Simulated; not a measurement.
**C2Cl2F4: one species, many methods, part 1 of 2**

How much do the methods differ for C2Cl2F4? The plan is to run it at one geometry with functionals of several rungs and with coupled cluster, and see how far each lands from CCSD(T) at the basis-set limit for the atomisation energy.

The runs use an electronic-structure code, Gaussian basis; functionals in def2-TZVPP, the program's frozen cores in correlated methods.

Plan: LDA (SPW92), PBE-D4, revPBE-D4, BLYP-D4, r2SCAN-D4, B97M-V, PBE0-D4, B3LYP-D4, r2SCANh-D4, r2SCAN0-D4, HSE06-D4, BHLYP-D4, CAM-B3LYP-D4, LC-ωPBE, ωB97X-V, ωB97M-V, B2PLYP, PBE-QIDH; CCSD(T)/def2-SVP; CCSD(T)/def2-TZVPP; MP2/def2-QZVPP; extrapolation to the limit; RPA on PBE.

**The experiment to reproduce.**

CRC Handbook of Chemistry and Physics reports, for the gas of C2Cl2F4 at 298.15 K: enthalpy of formation -937 kJ/mol.

The results are compared with them further down.

### Step 1. The relaxed structure

The geometry comes from an earlier relaxation with PBE0-D4 in a triple-zeta def2 set; it is a stationary point, not always the lowest conformer.

SMILES `FC(F)(Cl)C(F)(F)Cl`, 8 atoms, charge 0, spin multiplicity 1.

Atoms are counted from 1 here; the program's logs count them from 0.

Bond lengths: F1–C2 1.329 Å, C2–F3 1.329 Å, C2–Cl4 1.757 Å, C2–C5 1.555 Å, C5–F6 1.329 Å, C5–F7 1.329 Å, C5–Cl8 1.757 Å. Angles: F1–C2–F3 108.7°, F1–C2–Cl4 109.7°, F1–C2–C5 109.3°, F3–C2–Cl4 109.7°, F3–C2–C5 109.3°, Cl4–C2–C5 110.2°, C2–C5–F6 109.3°, C2–C5–F7 109.3°, C2–C5–Cl8 110.2°, F6–C5–F7 108.7°, F6–C5–Cl8 109.7°, F7–C5–Cl8 109.7°.

### Step 2. LDA

This LDA is Slater exchange with PW92 correlation.

in.yaml reads:

```yaml
crystal:
  periodic: [false, false, false]
  atoms:
    - {symbol: F, position_ang: [0.267863, -1.566980, -0.725053]}
    - {symbol: C, position_ang: [-0.250752, -0.345600, -0.649732]}
    - {symbol: F, position_ang: [0.153945, 0.355660, -1.703708]}
    - {symbol: Cl, position_ang: [-2.005133, -0.446917, -0.644550]}
    - {symbol: C, position_ang: [0.250754, 0.345604, 0.649730]}
    - {symbol: F, position_ang: [-0.154153, -0.355467, 1.703748]}
    - {symbol: F, position_ang: [-0.267668, 1.567079, 0.724864]}
    - {symbol: Cl, position_ang: [2.005153, 0.446622, 0.644700]}
basis:
  gaussian: {orbitals: def2-TZVPP}
hamiltonian: {xc: lda}
output: {orbitals: {seedname: orbitals}}
```

Command:

```sh
> dft run in.yaml --threads 2 --pin off --events-out ev --progress --plain --max-ram 22528MiB --backend cpu
```

The log of the run:

```text
Functional definition: SPW92
  name "SPW92"
  cite "Dirac, Proc. Camb. Phil. Soc. 26, 376 (1930) doi:10.1017/S0305004100016108"
  cite "Slater, Phys. Rev. 81, 385 (1951) doi:10.1103/PhysRev.81.385"
  cite "Perdew & Wang, Phys. Rev. B 45, 13244 (1992) doi:10.1103/PhysRevB.45.13244"
  exchange = slater_x
  correlation = pw_c
1572 factors; their error is unknown
mean field evaluation 1: about -37823.3681 eV, gradient 4.0e1 eV
mean field evaluation 2: about -37819.7930 eV, gradient 6.4e1 eV
mean field evaluation 4: about -37825.5664 eV, gradient 2.0e0 eV
mean field evaluation 8: about -37825.5362 eV, gradient 4.3e-1 eV
mean field evaluation 16: about -37825.5364 eV, gradient 8.3e-5 eV
mean field -37825.53638435 eV, -1390.0628230553 hartree, gradient 7.9e-5 eV, S^2 0.000000; 0 other end points of the search recorded, 0 dependent functions left out
reference -37825.53641263 eV, -1390.0628240947 hartree; 41, 41 occupied and 229, 229 virtual orbitals, 1572 factors
Total energy: -37825.53641263 eV, -1390.0628240947 hartree
```

Run time: 1.9 s. Hardware: 2 threads of AMD EPYC 7R13, shared host; peak memory 0.46 GiB.

Atomisation energy: 38.816 eV (free atoms -37786.720 eV, run apart). HOMO -8.44 eV, LUMO -1.96 eV.

### Step 3. PBE-D4 (GGA)

Edit in.yaml of step 2 so:

```diff
@@ -13,3 +13,3 @@
   gaussian: {orbitals: def2-TZVPP}
-hamiltonian: {xc: lda}
-output: {orbitals: {seedname: orbitals}}
+hamiltonian: {xc: pbe, dispersion: d4}
+output: {forces: true, orbitals: {seedname: orbitals}}
```

The command is unchanged.

The log of the run, shortened:

```text
Functional definition: PBE
  name "PBE"
  cite "Perdew, Burke & Ernzerhof, Phys. Rev. Lett. 77, 3865 (1996) doi:10.1103/PhysRevLett.77.3865"
  parent pbe
[...]
1572 factors; their error is unknown
[...]
mean field -37970.26160184 eV, -1395.3813766998 hartree, gradient 3.2e-5 eV, S^2 0.000000; 0 other end points of the search recorded, 0 dependent functions left out
[...]
reference -37970.26163199 eV, -1395.3813778080 hartree; 41, 41 occupied and 229, 229 virtual orbitals, 1572 factors
Total energy: -37970.50699131 eV, -1395.3903945968 hartree
Atom 0 at     0.267863    -1.566980    -0.725053 Å, force     0.344221    -0.864868    -0.044493 eV/Å
Atom 1 at    -0.250752    -0.345600    -0.649732 Å, force    -0.152994     0.155518     0.323327 eV/Å
Atom 2 at     0.153945     0.355660    -1.703708 Å, force     0.263341     0.501430    -0.740064 eV/Å
Atom 3 at    -2.005133    -0.446917    -0.644550 Å, force    -0.581990    -0.030188     0.008320 eV/Å
Atom 4 at     0.250754     0.345604     0.649730 Å, force     0.152998    -0.155574    -0.323299 eV/Å
Atom 5 at    -0.154153    -0.355467     1.703748 Å, force    -0.263409    -0.501407     0.740048 eV/Å
Atom 6 at    -0.267668     1.567079     0.724864 Å, force    -0.344156     0.864901     0.044481 eV/Å
Atom 7 at     2.005153     0.446622     0.644700 Å, force     0.581990     0.030188    -0.008320 eV/Å
Dipole moment:     0.000001    -0.000021     0.000011 e Å
```

Run time: 4.1 s. Hardware: 2 threads of AMD EPYC 7R13, shared host; peak memory 0.47 GiB.

Atomisation energy: 32.792 eV (free atoms -37937.714 eV, run apart). HOMO -8.25 eV, LUMO -1.69 eV.

### Step 4. revPBE-D4 (GGA)

Edit in.yaml of step 3 so:

```diff
@@ -13,3 +13,3 @@
   gaussian: {orbitals: def2-TZVPP}
-hamiltonian: {xc: pbe, dispersion: d4}
-output: {forces: true, orbitals: {seedname: orbitals}}
+hamiltonian: {xc: {name: revPBE}, dispersion: d4}
+output: {orbitals: {seedname: orbitals}}
```

Same command.

The log of the run:

```text
Functional definition: revPBE
  name "revPBE"
  cite "Zhang & Yang, Phys. Rev. Lett. 80, 890 (1998) doi:10.1103/PhysRevLett.80.890"
  cite "Perdew, Burke & Ernzerhof, Phys. Rev. Lett. 77, 3865 (1996) doi:10.1103/PhysRevLett.77.3865"
  parameter kappa = 1.245
  parameter beta = 0.06672455060314922
  exchange = pbe_x(kappa = kappa, mu = beta*pi^2/3)
  correlation = pbe_c(beta = beta)
1572 factors; their error is unknown
mean field evaluation 1: about -37981.5999 eV, gradient 4.2e1 eV
mean field evaluation 2: about -37977.8170 eV, gradient 6.7e1 eV
mean field evaluation 4: about -37983.9663 eV, gradient 1.9e0 eV
mean field evaluation 8: about -37983.9711 eV, gradient 4.5e-2 eV
mean field evaluation 16: about -37983.9326 eV, gradient 9.5e-5 eV
mean field -37983.93256180 eV, -1395.8837752119 hartree, gradient 5.4e-5 eV, S^2 0.000000; 0 other end points of the search recorded, 0 dependent functions left out
reference -37983.93259926 eV, -1395.8837765885 hartree; 41, 41 occupied and 229, 229 virtual orbitals, 1572 factors
Total energy: -37984.72799236 eV, -1395.9130067457 hartree
```

It took 3.5 s on 2 threads of AMD EPYC 7R13, shared host; peak memory 0.47 GiB.

Atomisation energy: 31.293 eV (free atoms -37953.435 eV, run apart). HOMO -8.17 eV, LUMO -1.58 eV.

### Step 5. BLYP-D4 (GGA)

Edit in.yaml of step 4 so:

```diff
@@ -13,3 +13,3 @@
   gaussian: {orbitals: def2-TZVPP}
-hamiltonian: {xc: {name: revPBE}, dispersion: d4}
+hamiltonian: {xc: {name: BLYP}, dispersion: d4}
 output: {orbitals: {seedname: orbitals}}
```

Launched as before.

The log of the run:

```text
Functional definition: BLYP
  name "BLYP"
  cite "Becke, Phys. Rev. A 38, 3098 (1988) doi:10.1103/PhysRevA.38.3098"
  cite "Lee, Yang & Parr, Phys. Rev. B 37, 785 (1988) doi:10.1103/PhysRevB.37.785"
  parameter beta = 0.0042
  parameter a = 0.04918
  parameter b = 0.132
  parameter c = 0.2533
  parameter d = 0.349
  exchange = b88_x(beta = beta)
  correlation = lyp_c(a = a, b = b, c = c, d = d)
1572 factors; their error is unknown
mean field evaluation 1: about -37988.2760 eV, gradient 4.8e1 eV
mean field evaluation 2: about -37982.8222 eV, gradient 8.0e1 eV
mean field evaluation 4: about -37991.2454 eV, gradient 2.3e0 eV
mean field evaluation 8: about -37991.2552 eV, gradient 2.4e-1 eV
mean field evaluation 16: about -37991.2160 eV, gradient 7.6e-5 eV
mean field -37991.21602463 eV, -1396.1514375339 hartree, gradient 3.6e-5 eV, S^2 0.000000; 0 other end points of the search recorded, 0 dependent functions left out
reference -37991.21634440 eV, -1396.1514492854 hartree; 41, 41 occupied and 229, 229 virtual orbitals, 1572 factors
Total energy: -37991.76796809 eV, -1396.1717210821 hartree
```

Wall time 3.3 s (2 threads of AMD EPYC 7R13, shared host); peak memory 0.47 GiB.

With the free atoms at this level, -37960.898 eV in sum, the atomisation energy is 30.870 eV. HOMO -8.11 eV, LUMO -1.60 eV.

### Step 6. r2SCAN-D4 (meta-GGA)

Edit in.yaml of step 5 so:

```diff
@@ -13,3 +13,3 @@
   gaussian: {orbitals: def2-TZVPP}
-hamiltonian: {xc: {name: BLYP}, dispersion: d4}
-output: {orbitals: {seedname: orbitals}}
+hamiltonian: {xc: r2scan, dispersion: d4}
+output: {forces: true, orbitals: {seedname: orbitals}}
```

Launched as before.

The log of the run, shortened:

```text
Functional definition: r2SCAN
  name "r2SCAN"
  cite "Furness, Kaplan, Ning, Perdew & Sun, J. Phys. Chem. Lett. 11, 8208 (2020) doi:10.1021/acs.jpclett.0c02405"
  cite "Furness, Kaplan, Ning, Perdew & Sun, J. Phys. Chem. Lett. 11, 9248 (2020) doi:10.1021/acs.jpclett.0c03077"
  parent r2scan
[...]
1572 factors; their error is unknown
[...]
mean field -37985.91496674 eV, -1395.9566272497 hartree, gradient 4.2e-5 eV, S^2 0.000000; 0 other end points of the search recorded, 0 dependent functions left out
[...]
reference -37985.91497413 eV, -1395.9566275213 hartree; 41, 41 occupied and 229, 229 virtual orbitals, 1572 factors
Total energy: -37985.97471307 eV, -1395.9588228868 hartree
Atom 0 at     0.267863    -1.566980    -0.725053 Å, force     0.158253    -0.344537    -0.011278 eV/Å
Atom 1 at    -0.250752    -0.345600    -0.649732 Å, force    -0.007942     0.097187     0.191834 eV/Å
Atom 2 at     0.153945     0.355660    -1.703708 Å, force     0.125661     0.206878    -0.292047 eV/Å
Atom 3 at    -2.005133    -0.446917    -0.644550 Å, force    -0.300463    -0.009150     0.016864 eV/Å
Atom 4 at     0.250754     0.345604     0.649730 Å, force     0.007942    -0.097193    -0.191831 eV/Å
Atom 5 at    -0.154153    -0.355467     1.703748 Å, force    -0.125636    -0.206923     0.292020 eV/Å
Atom 6 at    -0.267668     1.567079     0.724864 Å, force    -0.158275     0.344531     0.011332 eV/Å
Atom 7 at     2.005153     0.446622     0.644700 Å, force     0.300460     0.009208    -0.016893 eV/Å
Dipole moment:     0.000001    -0.000023     0.000012 e Å
```

Wall time 8 s (2 threads of AMD EPYC 7R13, shared host); peak memory 0.5 GiB.

Atomisation energy: 31.254 eV (free atoms -37954.720 eV, run apart). HOMO -8.65 eV, LUMO -1.50 eV.

### Step 7. B97M-V (meta-GGA)

Edit in.yaml of step 6 so:

```diff
@@ -13,3 +13,3 @@
   gaussian: {orbitals: def2-TZVPP}
-hamiltonian: {xc: r2scan, dispersion: d4}
-output: {forces: true, orbitals: {seedname: orbitals}}
+hamiltonian: {xc: {name: B97M-V}}
+output: {orbitals: {seedname: orbitals}}
```

The command is unchanged.

The log of the run, shortened:

```text
Functional definition: B97M-V
  name "B97M-V"
  cite "Mardirossian & Head-Gordon, J. Chem. Phys. 142, 074111 (2015) doi:10.1063/1.4907719"
  cite "Becke, J. Chem. Phys. 107, 8554 (1997) doi:10.1063/1.475007"
  cite "Vydrov & Van Voorhis, J. Chem. Phys. 133, 244103 (2010) doi:10.1063/1.3521275"
  # Of w^i u^j: cxij and so on, Table III.
[...]
  gx(w, u) = cx00 + cx01*u + cx02*u^2 + (cx10 + cx11*u)*w
  gss(w, u) = css00 + css02*u^2 + css10*w + (css32*w^3 + css42*w^4)*u^2
  gos(w, u) = cos00 + cos01*u + cos03*u^3 + cos10*w + cos32*w^3*u^2
[...]
      + integral(e_c_pw_mod_opposite_spin*gos(b97_w_opposite, b97_u_opposite)) + vv10(b, c)
1572 factors; their error is unknown
[...]
mean field -37982.60427713 eV, -1395.8349616508 hartree, gradient 1.4e-5 eV, S^2 0.000000; 0 other end points of the search recorded, 0 dependent functions left out
reference -37982.60431851 eV, -1395.8349631713 hartree; 41, 41 occupied and 229, 229 virtual orbitals, 1572 factors
Total energy: -37982.60431851 eV, -1395.8349631713 hartree
```

Wall time 15 s (2 threads of AMD EPYC 7R13, shared host); peak memory 0.55 GiB.

Atomisation energy: 30.949 eV (free atoms -37951.655 eV, run apart). HOMO -8.76 eV, LUMO -1.36 eV.

### Step 8. PBE0-D4 (hybrid)

Edit in.yaml of step 7 so:

```diff
@@ -13,3 +13,3 @@
   gaussian: {orbitals: def2-TZVPP}
-hamiltonian: {xc: {name: B97M-V}}
+hamiltonian: {xc: pbe0, dispersion: d4}
 output: {orbitals: {seedname: orbitals}}
```

Launched as before.

The log of the run:

```text
Functional definition: PBE0
  name "PBE0"
  cite "Adamo & Barone, J. Chem. Phys. 110, 6158 (1999) doi:10.1063/1.478522"
  cite "Perdew, Burke & Ernzerhof, Phys. Rev. Lett. 77, 3865 (1996) doi:10.1103/PhysRevLett.77.3865"
  parent pbe
  parameter a = 0.25
  parameter kappa = 0.804
  parameter beta = 0.06672455060314922
  exchange = (1 - a)*pbe_x(kappa = kappa, mu = beta*pi^2/3) + a*exact_x
  correlation = pbe_c(beta = beta)
1634 factors; their error is unknown
mean field evaluation 1: about -37969.9596 eV, gradient 4.1e1 eV
mean field evaluation 2: about -37967.9573 eV, gradient 5.7e1 eV
mean field evaluation 4: about -37972.0029 eV, gradient 2.0e0 eV
mean field evaluation 8: about -37972.1117 eV, gradient 4.7e-2 eV
mean field evaluation 16: about -37972.1117 eV, gradient 1.7e-5 eV
mean field -37972.11173175 eV, -1395.4493677202 hartree, gradient 1.7e-5 eV, S^2 0.000000; 0 other end points of the search recorded, 0 dependent functions left out
reference -37972.11175416 eV, -1395.4493685437 hartree; 41, 41 occupied and 229, 229 virtual orbitals, 1634 factors
Total energy: -37972.31800562 eV, -1395.4569481448 hartree
```

It took 6.5 s on 2 threads of AMD EPYC 7R13, shared host; peak memory 0.97 GiB.

With the free atoms at this level, -37941.116 eV in sum, the atomisation energy is 31.202 eV. HOMO -9.76 eV, LUMO -0.60 eV.

### Step 9. B3LYP-D4 (hybrid)

B3LYP here takes the VWN-RPA correlation.

Edit in.yaml of step 8 so:

```diff
@@ -13,3 +13,3 @@
   gaussian: {orbitals: def2-TZVPP}
-hamiltonian: {xc: pbe0, dispersion: d4}
-output: {orbitals: {seedname: orbitals}}
+hamiltonian: {xc: {name: B3LYP}, dispersion: d4}
+output: {forces: true, orbitals: {seedname: orbitals}}
```

Same command.

The log of the run, shortened:

```text
Functional definition: B3LYP
  name "B3LYP"
  cite "Stephens, Devlin, Chabalowski & Frisch, J. Phys. Chem. 98, 11623 (1994) doi:10.1021/j100096a001"
  cite "Becke, Phys. Rev. A 38, 3098 (1988) doi:10.1103/PhysRevA.38.3098"
  cite "Lee, Yang & Parr, Phys. Rev. B 37, 785 (1988) doi:10.1103/PhysRevB.37.785"
  cite "Vosko, Wilk & Nusair, Can. J. Phys. 58, 1200 (1980) doi:10.1139/p80-159"
[...]
1610 factors; their error is unknown
[...]
mean field -37993.40758479 eV, -1396.2319758843 hartree, gradient 3.8e-5 eV, S^2 0.000000; 0 other end points of the search recorded, 0 dependent functions left out
[...]
reference -37993.40782116 eV, -1396.2319845710 hartree; 41, 41 occupied and 229, 229 virtual orbitals, 1610 factors
Total energy: -37993.80464010 eV, -1396.2465673979 hartree
Atom 0 at     0.267863    -1.566980    -0.725053 Å, force     0.184207    -0.418919    -0.031816 eV/Å
Atom 1 at    -0.250752    -0.345600    -0.649732 Å, force    -0.055778     0.108680     0.219944 eV/Å
Atom 2 at     0.153945     0.355660    -1.703708 Å, force     0.145469     0.236182    -0.365378 eV/Å
Atom 3 at    -2.005133    -0.446917    -0.644550 Å, force    -0.428951    -0.038389    -0.025612 eV/Å
Atom 4 at     0.250754     0.345604     0.649730 Å, force     0.055777    -0.108667    -0.219951 eV/Å
Atom 5 at    -0.154153    -0.355467     1.703748 Å, force    -0.145457    -0.236228     0.365344 eV/Å
Atom 6 at    -0.267668     1.567079     0.724864 Å, force    -0.184216     0.418918     0.031874 eV/Å
Atom 7 at     2.005153     0.446622     0.644700 Å, force     0.428949     0.038422     0.025596 eV/Å
Dipole moment:     0.000002    -0.000027     0.000014 e Å
```

It took 12 s on 2 threads of AMD EPYC 7R13, shared host; peak memory 1 GiB.

Atomisation energy: 30.287 eV (free atoms -37963.518 eV, run apart). HOMO -9.50 eV, LUMO -0.90 eV.

### Step 10. r2SCANh-D4 (hybrid)

Edit in.yaml of step 9 so:

```diff
@@ -13,3 +13,3 @@
   gaussian: {orbitals: def2-TZVPP}
-hamiltonian: {xc: {name: B3LYP}, dispersion: d4}
-output: {forces: true, orbitals: {seedname: orbitals}}
+hamiltonian: {xc: {name: r2SCANh}, dispersion: d4}
+output: {orbitals: {seedname: orbitals}}
```

Same command.

The log of the run, shortened:

```text
Functional definition: r2SCANh
  name "r2SCANh"
  cite "Bursch, Neugebauer, Ehlert & Grimme, J. Chem. Phys. 156, 134105 (2022) doi:10.1063/5.0086040"
  cite "Furness, Kaplan, Ning, Perdew & Sun, J. Phys. Chem. Lett. 11, 8208 (2020) doi:10.1021/acs.jpclett.0c02405"
  cite "Furness, Kaplan, Ning, Perdew & Sun, J. Phys. Chem. Lett. 11, 9248 (2020) doi:10.1021/acs.jpclett.0c03077"
  parent r2scan
[...]
1572 factors; their error is unknown
[...]
mean field -37985.07934983 eV, -1395.9259188948 hartree, gradient 5.7e-5 eV, S^2 0.000000; 0 other end points of the search recorded, 0 dependent functions left out
reference -37985.07935661 eV, -1395.9259191438 hartree; 41, 41 occupied and 229, 229 virtual orbitals, 1572 factors
Total energy: -37985.14254892 eV, -1395.9282414183 hartree
```

Wall time 10 s (2 threads of AMD EPYC 7R13, shared host); peak memory 0.98 GiB.

Atomisation energy: 30.711 eV (free atoms -37954.431 eV, run apart). HOMO -9.20 eV, LUMO -1.10 eV.

### Step 11. r2SCAN0-D4 (hybrid)

Edit in.yaml of step 10 so:

```diff
@@ -13,3 +13,3 @@
   gaussian: {orbitals: def2-TZVPP}
-hamiltonian: {xc: {name: r2SCANh}, dispersion: d4}
+hamiltonian: {xc: {name: r2SCAN0}, dispersion: d4}
 output: {orbitals: {seedname: orbitals}}
```

Same command.

The log of the run, shortened:

```text
Functional definition: r2SCAN0
  name "r2SCAN0"
  cite "Bursch, Neugebauer, Ehlert & Grimme, J. Chem. Phys. 156, 134105 (2022) doi:10.1063/5.0086040"
  cite "Furness, Kaplan, Ning, Perdew & Sun, J. Phys. Chem. Lett. 11, 8208 (2020) doi:10.1021/acs.jpclett.0c02405"
  cite "Furness, Kaplan, Ning, Perdew & Sun, J. Phys. Chem. Lett. 11, 9248 (2020) doi:10.1021/acs.jpclett.0c03077"
  parent r2scan
[...]
1634 factors; their error is unknown
[...]
mean field -37983.88728027 eV, -1395.8821111466 hartree, gradient 2.4e-5 eV, S^2 0.000000; 0 other end points of the search recorded, 0 dependent functions left out
reference -37983.88728614 eV, -1395.8821113620 hartree; 41, 41 occupied and 229, 229 virtual orbitals, 1634 factors
Total energy: -37983.95710088 eV, -1395.8846770064 hartree
```

Wall time 11 s (2 threads of AMD EPYC 7R13, shared host); peak memory 0.99 GiB.

With the free atoms at this level, -37954.022 eV in sum, the atomisation energy is 29.935 eV. HOMO -10.02 eV, LUMO -0.49 eV.

### Step 12. HSE06-D4 (hybrid)

HSE06 is the plane-wave form, built on full-range PBE exchange.

Edit in.yaml of step 11 so:

```diff
@@ -13,3 +13,3 @@
   gaussian: {orbitals: def2-TZVPP}
-hamiltonian: {xc: {name: r2SCAN0}, dispersion: d4}
+hamiltonian: {xc: hse06, dispersion: d4}
 output: {orbitals: {seedname: orbitals}}
```

The command is unchanged.

The log of the run, shortened:

```text
Functional definition: HSE06
  name "HSE06"
  cite "Heyd, Scuseria & Ernzerhof, J. Chem. Phys. 118, 8207 (2003) doi:10.1063/1.1564060"
  cite "Krukau, Vydrov, Izmaylov & Scuseria, J. Chem. Phys. 125, 224106 (2006) doi:10.1063/1.2404663"
  cite "Heyd & Scuseria, J. Chem. Phys. 120, 7274 (2004) doi:10.1063/1.1668634"
  cite "Ernzerhof & Perdew, J. Chem. Phys. 109, 3313 (1998) doi:10.1063/1.476928"
  cite "Perdew, Burke & Ernzerhof, Phys. Rev. Lett. 77, 3865 (1996) doi:10.1103/PhysRevLett.77.3865"
  parent pbe
[...]
  # The whole range is PBE's own exchange, as in plane waves. The composition of these papers is wPBEh.
[...]
1634 factors; their error is unknown
92 factors; integrals over basis functions are off by at most 2.9e-7 eV
[...]
mean field -37971.17506570 eV, -1395.4149458777 hartree, gradient 1.8e-5 eV, S^2 0.000000; 0 other end points of the search recorded, 0 dependent functions left out
reference -37971.17509557 eV, -1395.4149469754 hartree; 41, 41 occupied and 229, 229 virtual orbitals, 1634 factors
Total energy: -37971.36605352 eV, -1395.4219645506 hartree
```

Wall time 7.5 s (2 threads of AMD EPYC 7R13, shared host); peak memory 1 GiB.

Atomisation energy: 31.246 eV (free atoms -37940.120 eV, run apart). HOMO -9.36 eV, LUMO -0.98 eV.

### Step 13. BHLYP-D4 (hybrid)

Edit in.yaml of step 12 so:

```diff
@@ -13,3 +13,3 @@
   gaussian: {orbitals: def2-TZVPP}
-hamiltonian: {xc: hse06, dispersion: d4}
+hamiltonian: {xc: {name: BHLYP}, dispersion: d4}
 output: {orbitals: {seedname: orbitals}}
```

Same command.

The log of the run:

```text
Functional definition: BHLYP
  name "BHLYP"
  cite "Becke, J. Chem. Phys. 98, 1372 (1993) doi:10.1063/1.464304"
  cite "Becke, Phys. Rev. A 38, 3098 (1988) doi:10.1103/PhysRevA.38.3098"
  cite "Lee, Yang & Parr, Phys. Rev. B 37, 785 (1988) doi:10.1103/PhysRevB.37.785"
  parameter a = 0.5
  exchange = (1 - a)*b88_x + a*exact_x
  correlation = lyp_c
1830 factors; their error is unknown
mean field evaluation 1: about -37984.1284 eV, gradient 4.7e1 eV
mean field evaluation 2: about -37983.0975 eV, gradient 5.6e1 eV
mean field evaluation 4: about -37987.2659 eV, gradient 1.7e0 eV
mean field evaluation 8: about -37987.5122 eV, gradient 7.5e-2 eV
mean field evaluation 16: about -37987.5122 eV, gradient 2.4e-5 eV
mean field -37987.51218074 eV, -1396.0153237816 hartree, gradient 2.4e-5 eV, S^2 0.000000; 0 other end points of the search recorded, 0 dependent functions left out
reference -37987.51234179 eV, -1396.0153297002 hartree; 41, 41 occupied and 229, 229 virtual orbitals, 1830 factors
Total energy: -37987.79782581 eV, -1396.0258210442 hartree
```

Run time: 8.5 s. Hardware: 2 threads of AMD EPYC 7R13, shared host; peak memory 1 GiB.

With the free atoms at this level, -37959.514 eV in sum, the atomisation energy is 28.284 eV. HOMO -11.15 eV, LUMO 0.60 eV.

(Continued in part 2 of 2.)
